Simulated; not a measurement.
# CH₆O₃SZr: one molecule under many settings, part 2 of 2

Gaussian basis; the settings change from run to run. The steps go on from the part before.

## 7. RPBE/ANO-RCC-VTZP

Set apart from the defaults: charge +1, multiplicity 2.

File in.yaml:

```yaml
crystal:
  periodic: [false, false, false]
  atoms:
    - {symbol: C, position_ang: [-0.616753, -1.272346, 1.707121]}
    - {symbol: S, position_ang: [1.012258, -1.317405, 0.883342]}
    - {symbol: Zr, position_ang: [0.495336, 0.452860, -0.737771]}
    - {symbol: O, position_ang: [2.059278, 0.655587, -1.827047]}
    - {symbol: O, position_ang: [-1.044457, -0.117940, -1.747589]}
    - {symbol: O, position_ang: [0.048284, 2.050904, 0.230893]}
    - {symbol: H, position_ang: [-1.412022, -0.919959, 1.045050]}
    - {symbol: H, position_ang: [-0.869960, -2.287676, 2.012425]}
    - {symbol: H, position_ang: [-0.574660, -0.632120, 2.587619]}
    - {symbol: H, position_ang: [2.804357, 1.041874, -2.277978]}
    - {symbol: H, position_ang: [-1.530749, -0.470069, -2.486957]}
    - {symbol: H, position_ang: [-0.370911, 2.816301, 0.610870]}
basis:
  gaussian: {orbitals: ANO-RCC-VTZP}
total_charge: 1
magnetization: {spin_polarized: true, initial_magnetization: 1}
hamiltonian: {xc: {name: RPBE}}
output: {forces: true}
```

Run with:

```bash
> dft run in.yaml --threads 4 --pin off --events-out ev --progress --plain --max-ram 11315MiB
```

The program printed, cut to the lines that bear on the results:

```text
Functional definition: RPBE
  name "RPBE"
  cite "Hammer, Hansen & Nørskov, Phys. Rev. B 59, 7413 (1999) doi:10.1103/PhysRevB.59.7413"
  cite "Perdew, Burke & Ernzerhof, Phys. Rev. Lett. 77, 3865 (1996) doi:10.1103/PhysRevLett.77.3865"
[...]
2110 factors; their error is unknown
[...]
mean field -116060.52764774 eV, -4265.1457224031 hartree, gradient 2.3e-5 eV, S^2 0.754396; 8 other end points of the search recorded, 0 dependent functions left out
[...]
reference -116060.52773003 eV, -4265.1457254275 hartree; 46, 45 occupied and 260, 261 virtual orbitals, 2110 factors
Total energy: -116060.52773003 eV, -4265.1457254275 hartree
Relativity: scalar
Atom 0 at    -0.616753    -1.272346     1.707121 Å, force    -0.189506    -0.340285    -0.449937 eV/Å
Atom 1 at     1.012258    -1.317405     0.883342 Å, force     0.148082    -1.312917     1.512270 eV/Å
Atom 2 at     0.495336     0.452860    -0.737771 Å, force    -0.247290     2.148436    -2.142549 eV/Å
Atom 3 at     2.059278     0.655587    -1.827047 Å, force    -0.766458    -0.482976     0.666161 eV/Å
Atom 4 at    -1.044457    -0.117940    -1.747589 Å, force     0.485421    -0.079390     0.829015 eV/Å
Atom 5 at     0.048284     2.050904     0.230893 Å, force     0.444236    -0.899799    -0.010715 eV/Å
Atom 6 at    -1.412022    -0.919959     1.045050 Å, force    -0.059706     0.207789    -0.141354 eV/Å
Atom 7 at    -0.869960    -2.287676     2.012425 Å, force     0.119723    -0.290272     0.220428 eV/Å
Atom 8 at    -0.574660    -0.632120     2.587619 Å, force     0.236961     0.227455     0.353677 eV/Å
Atom 9 at     2.804357     1.041874    -2.277978 Å, force     0.548809     0.320204    -0.376048 eV/Å
Atom 10 at    -1.530749    -0.470069    -2.486957 Å, force    -0.389372    -0.180485    -0.671350 eV/Å
Atom 11 at    -0.370911     2.816301     0.610870 Å, force    -0.330901     0.682240     0.210402 eV/Å
Dipole moment:    -0.258408    -0.259216     0.431223 e Å
```

Run time: 46 s. Hardware: 4 threads of Arm Neoverse V1, shared host; peak memory 1.4 GiB.

Largest force 3.044 eV/Å, ⟨S²⟩ 0.754.

## 8. wB97X/def2-SVPD

Set apart from the defaults: the search for lower states set to light.

Changes to in.yaml since step 7:

```diff
@@ -16,6 +16,5 @@
 basis:
-  gaussian: {orbitals: ANO-RCC-VTZP}
-total_charge: 1
-magnetization: {spin_polarized: true, initial_magnetization: 1}
-hamiltonian: {xc: {name: RPBE}}
+  gaussian: {orbitals: def2-SVPD}
+hamiltonian: {xc: {name: wB97X}}
+scf: {lower_state_search: light}
 output: {forces: true}
```

Same command.

The program printed, cut to the lines that bear on the results:

```text
Functional definition: wB97X
  name "wB97X"
  cite "Chai & Head-Gordon, J. Chem. Phys. 128, 084106 (2008) doi:10.1063/1.2834918"
  cite "Becke, J. Chem. Phys. 107, 8554 (1997) doi:10.1063/1.475007"
[...]
  # The coefficients of nought are those of the uniform gas.
[...]
      + exact_x_lr(omega)
[...]
      + integral(e_c_pw_opposite_spin*poly(b97_u_opposite, 1, cos1, cos2, cos3, cos4))
1700 factors; their error is unknown
636 factors; integrals over basis functions are off by at most 1.2e-5 eV
[...]
mean field -19388.21082594 eV, -712.5036060521 hartree, gradient 2.0e-5 eV, S^2 0.000000; 0 other end points of the search recorded, 0 dependent functions left out
[...]
reference -19388.21076940 eV, -712.5036039744 hartree; 32, 32 occupied and 166, 166 virtual orbitals, 1700 factors
Total energy: -19388.21076940 eV, -712.5036039744 hartree
[...]
Atom 2 at     0.495336     0.452860    -0.737771 Å, force     0.072137    -0.248461     0.213195 eV/Å
Atom 3 at     2.059278     0.655587    -1.827047 Å, force     0.237253     0.109099    -0.181311 eV/Å
Atom 4 at    -1.044457    -0.117940    -1.747589 Å, force    -0.199605    -0.074452    -0.210788 eV/Å
Atom 5 at     0.048284     2.050904     0.230893 Å, force    -0.115090     0.277284     0.121861 eV/Å
Atom 6 at    -1.412022    -0.919959     1.045050 Å, force    -0.224104     0.086287    -0.138075 eV/Å
Atom 7 at    -0.869960    -2.287676     2.012425 Å, force    -0.095550    -0.209386     0.074307 eV/Å
Atom 8 at    -0.574660    -0.632120     2.587619 Å, force    -0.025659     0.154008     0.224628 eV/Å
Atom 9 at     2.804357     1.041874    -2.277978 Å, force     0.073293    -0.018482    -0.054055 eV/Å
Atom 10 at    -1.530749    -0.470069    -2.486957 Å, force    -0.088135    -0.024187    -0.034925 eV/Å
Atom 11 at    -0.370911     2.816301     0.610870 Å, force     0.004408     0.068963     0.048215 eV/Å
Dipole moment:    -0.320130     0.470841    -0.328584 e Å
```

Run time: 14 s. Hardware: 4 threads of Arm Neoverse V1, shared host; peak memory 0.88 GiB.

Largest force 0.335 eV/Å, dipole 3.16 D.

## 9. RPA/x2c-TZVPPall

Options: correlated electrons set to all.

Changes to in.yaml since step 8:

```diff
@@ -16,5 +16,4 @@
 basis:
-  gaussian: {orbitals: def2-SVPD}
-hamiltonian: {xc: {name: wB97X}}
-scf: {lower_state_search: light}
-output: {forces: true}
+  gaussian: {orbitals: x2c-TZVPPall}
+hamiltonian: {xc: {name: PBE0}}
+correlation: {method: rpa, electrons: all}
```

The command is unchanged.

The program printed:

```text
Functional definition: PBE0
  name "PBE0"
  cite "Adamo & Barone, J. Chem. Phys. 110, 6158 (1999) doi:10.1063/1.478522"
  cite "Perdew, Burke & Ernzerhof, Phys. Rev. Lett. 77, 3865 (1996) doi:10.1103/PhysRevLett.77.3865"
  parent pbe
  parameter a = 0.25
  parameter kappa = 0.804
  parameter beta = 0.06672455060314922
  exchange = (1 - a)*pbe_x(kappa = kappa, mu = beta*pi^2/3) + a*exact_x
  correlation = pbe_c(beta = beta)
2096 factors; integrals over basis functions are off by at most 9.4e-4 eV
mean field evaluation 1: about -116035.1206 eV, gradient 1.1e2 eV
mean field evaluation 2: about -116035.2388 eV, gradient 1.1e2 eV
mean field evaluation 4: about -116051.7811 eV, gradient 3.2e1 eV
mean field evaluation 8: about -116054.0504 eV, gradient 7.7e-1 eV
mean field evaluation 16: about -116054.0787 eV, gradient 5.7e-4 eV
mean field -116054.07872493 eV, -4264.9087288612 hartree, gradient 7.2e-6 eV, S^2 0.000000; 0 other end points of the search recorded, 0 dependent functions left out
reference -115957.97747979 eV, -4261.3770732422 hartree; 46, 46 occupied and 283, 283 virtual orbitals, 2096 factors
Total energy: -116028.29536954 eV, -4263.9612080273 hartree
Relativity: scalar
```

Run time: 30 s. Hardware: 4 threads of Arm Neoverse V1, shared host; peak memory 1.4 GiB.

## 10. BHLYP/def2-SVPD

Set apart from the defaults: atoms shaken by 0.03 Å, D3(BJ) dispersion.

File in.yaml:

```yaml
crystal:
  periodic: [false, false, false]
  atoms:
    - {symbol: C, position_ang: [-0.584755, -1.327692, 1.684379]}
    - {symbol: S, position_ang: [0.997247, -1.321913, 0.906469]}
    - {symbol: Zr, position_ang: [0.451595, 0.459020, -0.752508]}
    - {symbol: O, position_ang: [2.075746, 0.617775, -1.832867]}
    - {symbol: O, position_ang: [-1.093304, -0.128916, -1.747667]}
    - {symbol: O, position_ang: [0.035162, 2.089806, 0.219593]}
    - {symbol: H, position_ang: [-1.364780, -0.914684, 1.090291]}
    - {symbol: H, position_ang: [-0.843340, -2.310924, 1.968836]}
    - {symbol: H, position_ang: [-0.518504, -0.665739, 2.600374]}
    - {symbol: H, position_ang: [2.762220, 1.059141, -2.264790]}
    - {symbol: H, position_ang: [-1.570917, -0.506559, -2.494622]}
    - {symbol: H, position_ang: [-0.349581, 2.827686, 0.616136]}
basis:
  gaussian: {orbitals: def2-SVPD}
hamiltonian: {xc: {name: BHLYP}, dispersion: d3bj}
output: {forces: true}
```

The command is unchanged.

The program printed, cut to the lines that bear on the results:

```text
Functional definition: BHLYP
  name "BHLYP"
  cite "Becke, J. Chem. Phys. 98, 1372 (1993) doi:10.1063/1.464304"
  cite "Becke, Phys. Rev. A 38, 3098 (1988) doi:10.1103/PhysRevA.38.3098"
  cite "Lee, Yang & Parr, Phys. Rev. B 37, 785 (1988) doi:10.1103/PhysRevB.37.785"
[...]
1903 factors; integrals over basis functions are off by at most 1.1e-3 eV
[...]
mean field -19383.45303074 eV, -712.3287603032 hartree, gradient 2.5e-5 eV, S^2 0.000000; 0 other end points of the search recorded, 0 dependent functions left out
[...]
reference -19383.45326663 eV, -712.3287689720 hartree; 32, 32 occupied and 166, 166 virtual orbitals, 1903 factors
Total energy: -19383.90588182 eV, -712.3454022735 hartree
Atom 0 at    -0.584755    -1.327692     1.684379 Å, force     0.063221     1.914826     2.129285 eV/Å
Atom 1 at     0.997247    -1.321913     0.906469 Å, force     1.258809     0.225721    -1.158319 eV/Å
Atom 2 at     0.451595     0.459020    -0.752508 Å, force     0.896491     0.085628     0.145344 eV/Å
Atom 3 at     2.075746     0.617775    -1.832867 Å, force    -1.886594    -0.670590     1.083803 eV/Å
Atom 4 at    -1.093304    -0.128916    -1.747667 Å, force    -0.442875    -0.358478    -0.802370 eV/Å
Atom 5 at     0.035162     2.089806     0.219593 Å, force     0.666205    -1.637632    -0.941588 eV/Å
Atom 6 at    -1.364780    -0.914684     1.090291 Å, force    -0.848343     0.226117    -0.709969 eV/Å
Atom 7 at    -0.843340    -2.310924     1.968836 Å, force    -0.411252    -1.153620     0.362468 eV/Å
Atom 8 at    -0.518504    -0.665739     2.600374 Å, force    -0.257438    -0.930445    -0.830432 eV/Å
Atom 9 at     2.762220     1.059141    -2.264790 Å, force     1.168814     0.678363    -0.713806 eV/Å
Atom 10 at    -1.570917    -0.506559    -2.494622 Å, force     0.422398     0.369574     0.754205 eV/Å
Atom 11 at    -0.349581     2.827686     0.616136 Å, force    -0.629435     1.250535     0.681380 eV/Å
Dipole moment:    -0.382277     0.442370    -0.324007 e Å
```

It took 6.5 s on 4 threads of Arm Neoverse V1, shared host; peak memory 0.67 GiB.

Largest force 2.864 eV/Å, dipole 3.21 D.

## 11. All runs side by side

```
               level  charge  multiplicity               geometry  functions  energy (eV)   time
   wB97/x2c-TZVPPall       0             1                relaxed        329  -116080.754   19 s
  SVWN5/ANO-RCC-VTZP       1             2                relaxed        306  -115852.086   28 s
   RPBE/x2c-TZVPPall       0             1  relaxed, point charge        329  -116071.208    7 s
CAM-B3LYP/def2-mTZVP       0             1                relaxed        164   -19397.618   11 s
    B3LYP/def2-mTZVP       0             3                relaxed        164   -19397.905   17 s
   RPBE/ANO-RCC-VTZP       1             2                relaxed        306  -116060.528   46 s
     wB97X/def2-SVPD       0             1                relaxed        198   -19388.211   14 s
    RPA/x2c-TZVPPall       0             1                relaxed        329  -116028.295   30 s
     BHLYP/def2-SVPD       0             1                 shaken        198   -19383.906  6.5 s
```

## 12. What came out

What follows sums up all 2 parts.

| quantity | value |
| --- | --- |
| runs | 9 |
| quickest | BHLYP/def2-SVPD, 6.5 s |
| slowest | RPBE/ANO-RCC-VTZP, 46 s |
| spread of total energies, same state and geometry | 96692.5 eV |
| dipole, same state and geometry | 3.13 to 3.16 D |

In words: Run time spans a factor of 7, from BHLYP/def2-SVPD to RPBE/ANO-RCC-VTZP. The jobs differ in tasks and options as well as level. Total energies at one charge and spin differ by 96693 eV between levels, so only differences within one level mean anything. Some of these runs are scalar-relativistic and others not, which shifts the totals of all-electron atoms past neon by eV; core potentials, where a basis has them, take the core out of the total altogether. At the PBE0-D4/def2-TZVP geometry and in the same state, runs without warnings or point charges leave forces up to 0.34 eV/Å (wB97X/def2-SVPD), against 2.9 eV/Å where the atoms were moved.
